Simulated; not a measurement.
# TiSi2: a listed cell, distorted in several ways

How do energy, forces, pressure and gap of TiSi2 change under further strains and shifts, swapped elements, other functionals? Each case is one self-consistent run.

Program: an electronic-structure code. Level of theory: DFT PBE, scalar-relativistic, plane waves, PAW. These are calculated values, not measurements.

### 1 Starting point

It takes space group Immm (No. 71, orthorhombic). Conventional cell: a = 2.946 Å, b = 3.424 Å, c = 8.424 Å, α = 90.00°, β = 90.00°, γ = 90.00°. Ti (site symmetry mmm) has 10 Si at 2.67 to 2.78 Å and 2 Ti at 2.95 Å as nearest neighbours. Around Si (site symmetry mm2) lie 7 Si at 2.63 to 2.95 Å and 5 Ti at 2.67 to 2.78 Å.

Coordinates:

```cif
data_structure
_symmetry_space_group_name_H-M 'P 1'
_symmetry_Int_Tables_number 1
_cell_length_a 4.7794
_cell_length_b 4.7794
_cell_length_c 4.7794
_cell_angle_alpha 144.102
_cell_angle_beta 138.017
_cell_angle_gamma 56.400
_cell_volume 42.49
loop_
_atom_site_label
_atom_site_type_symbol
_atom_site_fract_x
_atom_site_fract_y
_atom_site_fract_z
_atom_site_occupancy
Ti1 Ti 0.00000 0.00000 0.00000 1
Si1 Si 0.32992 0.32992 0.00000 1
Si2 Si 0.67008 0.67008 0.00000 1
```

The structure comes from the Materials Project (structure only).

### 2 Another functional, on a distorted cell: r2SCAN

Against the listed cell: strain xx, yy, zz, yz, xz, xy = -1.7, -1.7, -1.7, +0.0, +0.0, +0.0 %.

File input.yaml:

```yaml
crystal:
  lattice:
    - [-1.4485254258, 1.6838284911, 4.142457268]
    - [1.4485254258, -1.6838284911, 4.142457268]
    - [1.4485254258, 1.6838284911, -4.142457268]
  atoms:
    - { symbol: Ti, position: [0.0, 0.0, 0.0] }
    - { symbol: Si, position: [0.329922, 0.329922, 0.0] }
    - { symbol: Si, position: [0.670078, 0.670078, 0.0] }
basis:
  ecutwfc: 500
kpoints:
  mp_grid: { grid: [18, 18, 18] }
hamiltonian:
  xc: r2scan
scf:
  occupations: { method: gaussian, width: 0.1 }
output:
  forces: true
  stress: true
  eigenvalues: true
```

The run is started by

```console
dft run input.yaml --threads 1 --pin off --max-ram 1331MiB --backend cpu --events-out ev --progress --plain --runs-dir out
```

Standard output:

```text
Warning: RAYON_NUM_THREADS=1 ignored (pool sized by the plan → 1); use --threads N
basis.fft_grid_basis auto: the FFT boxes are laid along the combinations [[1, 0, 1], [0, 1, 1], [0, 0, 1]] of the cell's own vectors, 3.368, 2.897 and 4.700 Å long. The dense box has 25×24×36 points. Along the cell's own vectors, as sized, it would have 36×36×36, 2.16 times as many. Of the 8 symmetry operations that the crystal satisfies within crystal.symmetry.tolerance (time reversal apart; of a slab, those that keep its plane) the dense box along the cell's own vectors carries 8, and the one as laid loses 6 of those. basis.fft_grid_basis: typed keeps the cell's own vectors: state it where this run's energies or levels are differenced outside the engine with another run's, or held beside a run that keeps those vectors.
Engine: dft, x86_64-unknown-linux-gnu
Pseudopotentials: kind: paw
Pseudopotential: Ti, paw, valence charge 12, recommended cutoff 500 eV (meta_gga), Ti.paw
Pseudopotential: Si, paw, valence charge 4, recommended cutoff 500 eV (meta_gga), Si.paw
Functional definition: r2SCAN
  parameter k0 = 0.174
  parameter k1 = 0.065
  parameter a1 = 4.9479
  exchange = r2scan_x(k0 = k0, k1 = k1, a1 = a1)
  correlation = r2scan_c
Crystal: 3 atoms, lattice volume = 40.415 Å³
Basis set: ecut = 500 eV, 1029 PW (Γ), FFT grids on a1+a3, a2+a3, a3, exchange–correlation on 100×96×144 points (64 copies of the dense FFT grid, shifted against one another)
Bands: 14, of which v1, the nominal top of the filled ones, is band 10 counted from 1 (9 counted from 0)
Symmetry: 8 space group operations
Space group: Immm (ITA 71), of the structure as read, at distance tolerance 3.4e-5 Å
k-points: 865 of 5832
Non-local potential: Ti, projectors of the file, l = 0: 3, l = 1: 2, l = 2: 3, l = 3: 1
Non-local potential: Si, projectors of the file, l = 0: 2, l = 1: 2, l = 2: 2
PAW form: soft (Blöchl's): semilocal exchange-correlation on the pseudo side does not see the compensation charge
PAW frozen core: Ti, regenerated for the run's functional (the file was generated under x = pbe(κ = 0.804, μ = 0.2195149727645171), c = pbe(β = 0.06672455060314922))
PAW frozen core: Si, regenerated for the run's functional (the file was generated under x = pbe(κ = 0.804, μ = 0.2195149727645171), c = pbe(β = 0.06672455060314922))
PAW one-centre angular grid: Ti, 590 points (default); XC on 160 Gauss nodes
PAW one-centre angular grid: Si, 302 points (default); XC on 160 Gauss nodes
Initial density: superposition of atomic densities (neutral atoms: chi_scale 0, normalization atom), corrected by the library's trained network
Initial wavefunctions: pseudopotential atomic-orbital guess
Functional: x = r2scan, c = r2scan; τ floored in thin density (d = 2e-4 eV/Å³)
SCF iter   1: F=—  HF=-3783.484540 eV  |F-HF|=—  |Δ(HF+E_count)|=         —  Δρ=1.08e-2  dr2=3.92e-2  dr2_τ=2.87e-2  ethr=1.77e-3  ⟨swp⟩=5.0  Hψ=71134  notcnv=0
preconditioner: auto → Kerker (q_TF=auto, 2.426 Å⁻¹)  [metal: Δε(μ)=0.002 eV  Ē_g=7.392 eV  σ=0.100 eV  W_gap=0.01  n_scr=10 (ndim 8)  ℏωp=20.2 eV  f_vac=0.000  D(μ)=1.20/eV (n_scr^D=10)]
SCF iter   2: F=—  HF=-3783.539357 eV  |F-HF|=—  |Δ(HF+E_count)|=   5.48e-2  Δρ=4.95e-3  dr2=9.99e-3  dr2_τ=5.07e-4  ethr=1.96e-4  ⟨swp⟩=2.0  Hψ=29974  notcnv=0  defer=242
SCF iter   3: F=—  HF=-3783.538888 eV  |F-HF|=—  |Δ(HF+E_count)|=   4.68e-4  Δρ=2.87e-3  dr2=3.27e-3  dr2_τ=3.53e-5  ethr=4.99e-5  ⟨swp⟩=1.0  Hψ=11868  notcnv=0  defer=242
SCF iter   4: F=—  HF=-3783.538518 eV  |F-HF|=—  |Δ(HF+E_count)|=   3.70e-4  Δρ=2.37e-4  dr2=1.62e-5  dr2_τ=7.35e-7  ethr=1.63e-5  ⟨swp⟩=2.7  Hψ=19617  notcnv=0  defer=242
SCF iter   5: F=—  HF=-3783.538528 eV  |F-HF|=—  |Δ(HF+E_count)|=   1.02e-5  Δρ=3.80e-5  dr2=4.33e-7  dr2_τ=1.78e-8  ethr=8.12e-8  ⟨swp⟩=2.2  Hψ=17708  notcnv=0  defer=242
SCF iter   6: F=-3783.538529 eV  HF=-3783.538529 eV  |F-HF|=2.21e-8  |Δ(HF+E_count)|=   3.08e-7  Δρ=1.10e-5  dr2=4.44e-8  dr2_τ=1.31e-9  ethr=5.00e-10  ⟨swp⟩=6.0  Hψ=55174  notcnv=0
SCF 1 converged in 6 iterations: F = -3783.538529 eV  dr2 = 4.44e-8
SCF converged after 6 iterations
Free energy (F): -3783.538529 eV
Harris-Foulkes:  -3783.538529 eV  (|F-HF|=2.21e-8)
Internal energy: -3783.532461 eV  (E = F + TS)
E sigma→0 (E₀):  -3783.535495 eV
Entropy (-TS):   -0.006068 eV (-2.023 meV/atom)
Fermi energy:    13.207395 eV
--- Per-component energies (eV) ---
  E_band       = -110.425060
  E_kinetic    = 362.651163
  E_local      = -993.879950  (includes V_loc(G=0)·N_el)
  E_nonlocal   = 55.547825
  E_hartree    = 438.428200
  E_xc         = -200.526117
  E_vxc        = -239.655791  (∫ρ·V_xc dr)
  E_paw        = -2095.795596  (= ΣΔE_a)
  E_vpaw       = -185.526780  (= ΣTr[D̂ρ^β])
  E_aug_tail   = 0.000100  (compensation charges beyond the density's cutoff)
  E_vtau       = 13.586498  (kinetic-family band-sum trace: ∫τ·v_τ [+ j·A + Jᵃ·Aᵃ] dr)
  E_ewald      = -1349.551762
  E_core_change = -0.406323  (= ΣΔE_core)
  E_smearing   = -0.006068  (= −TS)
  E_closure    = 0.000000  (closes the sum)
  Σ components = -3783.538529   (vs F -3783.538529, Δ=0.00e0)
--- Forces (eV/Å), atoms counted from 1 ---
  atom   1  Ti     0.00000000     0.00000000     0.00000000
  atom   2  Si     0.00000000     0.00000000    -0.09372091
  atom   3  Si     0.00000000     0.00000000     0.09372091
  max |Σ_I F_I| component: 1.39e-17 eV/Å
--- Stress (GPa, compression-positive) ---
        5.364637       0.000000       0.000000
        0.000000       5.329240       0.000000
        0.000000       0.000000       4.991781
  P = ⅓ Tr σ = 5.2286 GPa (52.286 kbar)
--- Band table (eV; the first three rows and the last of 865) ---
  k-point 0: bands = ["-45.2859", "-20.5795", "-20.5540", "-20.2651", "-0.5114", "7.8688", "8.8509", "10.7845", "12.4188", "14.1245", "15.4453", "15.9720", "16.6024", "17.4631"]
  k-point 1: bands = ["-45.2842", "-20.5776", "-20.5563", "-20.2781", "-0.4092", "7.9549", "8.8099", "10.6709", "12.4074", "13.8029", "15.4441", "15.6551", "16.9941", "17.4310"]
  k-point 2: bands = ["-45.2793", "-20.5718", "-20.5628", "-20.3152", "-0.1048", "8.1955", "8.6807", "10.4083", "12.3783", "13.1202", "14.6157", "15.9470", "17.3271", "17.4330"]
  k-point 864: bands = ["-45.2856", "-20.5947", "-20.5550", "-20.2656", "0.7734", "3.5510", "11.7057", "11.7063", "12.7349", "13.7306", "15.5032", "15.9693", "16.0371", "17.3221"]
```

Run time: 1.8 min. Hardware: 1 thread of an x86-64 CPU, shared host; peak memory 0.87 GiB.

### 3 A distortion of lower symmetry

Against the listed cell: strain xx, yy, zz, yz, xz, xy = -1.9, +6.2, +8.1, -5.2, +0.0, +0.0 %; atoms moved by 0.25 Å root mean square, at most 0.31 Å.

File input.yaml:

```yaml
crystal:
  lattice:
    - [-1.4454913095, 1.5993879847, 4.4636676358]
    - [1.4454913095, -2.0371076501, 4.6415921854]
    - [1.4454913095, 2.0371076501, -4.6415921854]
  atoms:
    - { symbol: Ti, position: [0.0, 0.0, 0.0] }
    - { symbol: Si, position: [0.424092338, 0.3506616133, 0.0734307247] }
    - { symbol: Si, position: [0.575907662, 0.6493383867, -0.0734307247] }
basis:
  ecutwfc: 420
kpoints:
  mp_grid: { grid: [18, 18, 18] }
hamiltonian:
  xc: pbe
scf:
  occupations: { method: gaussian, width: 0.1 }
output:
  forces: true
  stress: true
  eigenvalues: true
```

The run is started by

```console
dft run input.yaml --threads 1 --pin off --max-ram 1331MiB --backend cpu --events-out ev --progress --plain --runs-dir out
```

Standard output:

```text
Warning: RAYON_NUM_THREADS=1 ignored (pool sized by the plan → 1); use --threads N
basis.fft_grid_basis auto: the FFT boxes are laid along the combinations [[1, 0, 1], [0, 1, 1], [-1, 0, 0]] of the cell's own vectors, 3.641, 2.891 and 4.957 Å long. The dense box has 25×20×36 points. Along the cell's own vectors, as sized, it would have 36×36×36, 2.59 times as many. Of the 4 symmetry operations that the crystal satisfies within crystal.symmetry.tolerance (time reversal apart; of a slab, those that keep its plane) the dense box along the cell's own vectors carries 4, and the one as laid loses 2 of those. basis.fft_grid_basis: typed keeps the cell's own vectors: state it where this run's energies or levels are differenced outside the engine with another run's, or held beside a run that keeps those vectors.
[... 2 set-up lines as earlier in the session ...]
Pseudopotential: Ti, paw, valence charge 12, recommended cutoff 420 eV (normal), Ti.paw
Pseudopotential: Si, paw, valence charge 4, recommended cutoff 420 eV (normal), Si.paw
Functional definition: PBE
  parameter kappa = 0.804
  parameter beta = 0.06672455060314922
  exchange = pbe_x(kappa = kappa, mu = beta*pi^2/3)
  correlation = pbe_c(beta = beta)
Crystal: 3 atoms, lattice volume = 47.749 Å³
Basis set: ecut = 420 eV, 929 PW (Γ), FFT grids on a1+a3, a2+a3, −a1, exchange–correlation on 50×40×72 points (8 copies of the dense FFT grid, shifted against one another)
Bands: 14, of which v1, the nominal top of the filled ones, is band 10 counted from 1 (9 counted from 0)
Symmetry: 4 space group operations
Space group: C2/m (ITA 12), of the structure as read, at distance tolerance 3.6e-5 Å
k-points: 1550 of 5832
[... 3 set-up lines as earlier in the session ...]
PAW one-centre angular grid: Ti, 590 points (default); XC on 64 Gauss nodes
PAW one-centre angular grid: Si, 110 points (default); XC on 64 Gauss nodes
[... 2 set-up lines as earlier in the session ...]
Functional: x = pbe(κ = 0.804, μ = 0.2195149727645171), c = pbe(β = 0.06672455060314922)
SCF iter   1: F=—  HF=-3771.298281 eV  |F-HF|=—  |Δ(HF+E_count)|=         —  Δρ=5.22e-3  dr2=1.32e-2  ethr=1.77e-3  ⟨swp⟩=5.0  Hψ=120639  notcnv=0
preconditioner: auto → Kerker (q_TF=auto, 2.360 Å⁻¹)  [metal: Δε(μ)=0.003 eV  Ē_g=6.021 eV  σ=0.100 eV  W_gap=0.02  n_scr=10 (ndim 8)  ℏωp=18.6 eV  f_vac=0.000  D(μ)=1.34/eV (n_scr^D=6)]
SCF iter   2: F=—  HF=-3771.296410 eV  |F-HF|=—  |Δ(HF+E_count)|=   1.87e-3  Δρ=2.91e-3  dr2=4.14e-3  ethr=6.58e-5  ⟨swp⟩=1.0  Hψ=34100  notcnv=0
SCF iter   3: F=—  HF=-3771.295700 eV  |F-HF|=—  |Δ(HF+E_count)|=   7.11e-4  Δρ=3.99e-4  dr2=7.26e-5  ethr=2.07e-5  ⟨swp⟩=2.6  Hψ=30377  notcnv=0
SCF iter   4: F=—  HF=-3771.295664 eV  |F-HF|=—  |Δ(HF+E_count)|=   3.60e-5  Δρ=7.31e-5  dr2=2.26e-6  ethr=3.63e-7  ⟨swp⟩=2.6  Hψ=32746  notcnv=0
SCF iter   5: F=—  HF=-3771.295664 eV  |F-HF|=—  |Δ(HF+E_count)|=   1.92e-7  Δρ=1.70e-5  dr2=1.13e-7  ethr=1.13e-8  ⟨swp⟩=2.4  Hψ=30432  notcnv=0
SCF iter   6: F=-3771.295664 eV  HF=-3771.295664 eV  |F-HF|=6.95e-10  |Δ(HF+E_count)|=   5.32e-9  Δρ=2.94e-6  dr2=3.83e-9  ethr=5.00e-10  ⟨swp⟩=5.4  Hψ=90213  notcnv=0
SCF 1 converged in 6 iterations: F = -3771.295664 eV  dr2 = 3.83e-9
SCF converged after 6 iterations
Free energy (F): -3771.295664 eV
Harris-Foulkes:  -3771.295664 eV  (|F-HF|=6.95e-10)
Internal energy: -3771.289026 eV  (E = F + TS)
E sigma→0 (E₀):  -3771.292345 eV
Entropy (-TS):   -0.006638 eV (-2.213 meV/atom)
Fermi energy:    10.775730 eV
--- Per-component energies (eV) ---
  E_band       = -142.209617
  E_kinetic    = 355.257106
  E_local      = -1172.005585  (includes V_loc(G=0)·N_el)
  E_nonlocal   = 59.003225
  E_hartree    = 504.453503
  E_xc         = -209.484018
  E_vxc        = -217.650288  (∫ρ·V_xc dr)
  E_paw        = -2072.715258  (= ΣΔE_a)
  E_vpaw       = -175.721748  (= ΣTr[D̂ρ^β])
  E_aug_tail   = 0.000124  (compensation charges beyond the density's cutoff)
  E_ewald      = -1235.798123
  E_smearing   = -0.006638  (= −TS)
  E_closure    = 0.000000  (closes the sum)
  Σ components = -3771.295664   (vs F -3771.295664, Δ=0.00e0)
--- Forces (eV/Å), atoms counted from 1 ---
  atom   1  Ti     0.00000000     0.00000000     0.00000000
  atom   2  Si     0.00000000    -1.84716358    -1.49550864
  atom   3  Si     0.00000000     1.84716358     1.49550864
  max |Σ_I F_I| component: 2.22e-16 eV/Å
--- Stress (GPa, compression-positive) ---
        6.940986       0.000000       0.000000
        0.000000      -0.478710      18.842477
        0.000000      18.842477      -7.474285
  P = ⅓ Tr σ = -0.3373 GPa (-3.373 kbar)
--- Band table (eV; the first three rows and the last of 1550) ---
  k-point 0: bands = ["-45.6766", "-22.0892", "-22.0152", "-21.6637", "-0.8589", "5.5820", "5.7029", "8.7915", "10.0049", "11.8132", "12.2578", "13.1533", "13.1910", "13.7105"]
  k-point 1: bands = ["-45.6751", "-22.0887", "-22.0142", "-21.6763", "-0.7700", "5.5648", "5.7836", "8.8083", "9.9157", "11.5136", "12.3749", "12.6919", "13.5394", "13.7133"]
  k-point 2: bands = ["-45.6709", "-22.0871", "-22.0112", "-21.7123", "-0.5061", "5.5296", "6.0085", "8.8147", "9.6828", "11.1200", "11.9500", "12.5641", "13.5797", "13.8665"]
  k-point 1549: bands = ["-45.6765", "-22.0905", "-22.0181", "-21.6638", "0.5135", "1.4083", "9.0407", "10.0322", "10.1823", "11.0256", "12.1850", "12.7242", "12.9807", "13.2310"]
```

Run time: 2.1 min. Hardware: 1 thread of an x86-64 CPU, shared host; peak memory 1.1 GiB.

[end of part 1 of 2]
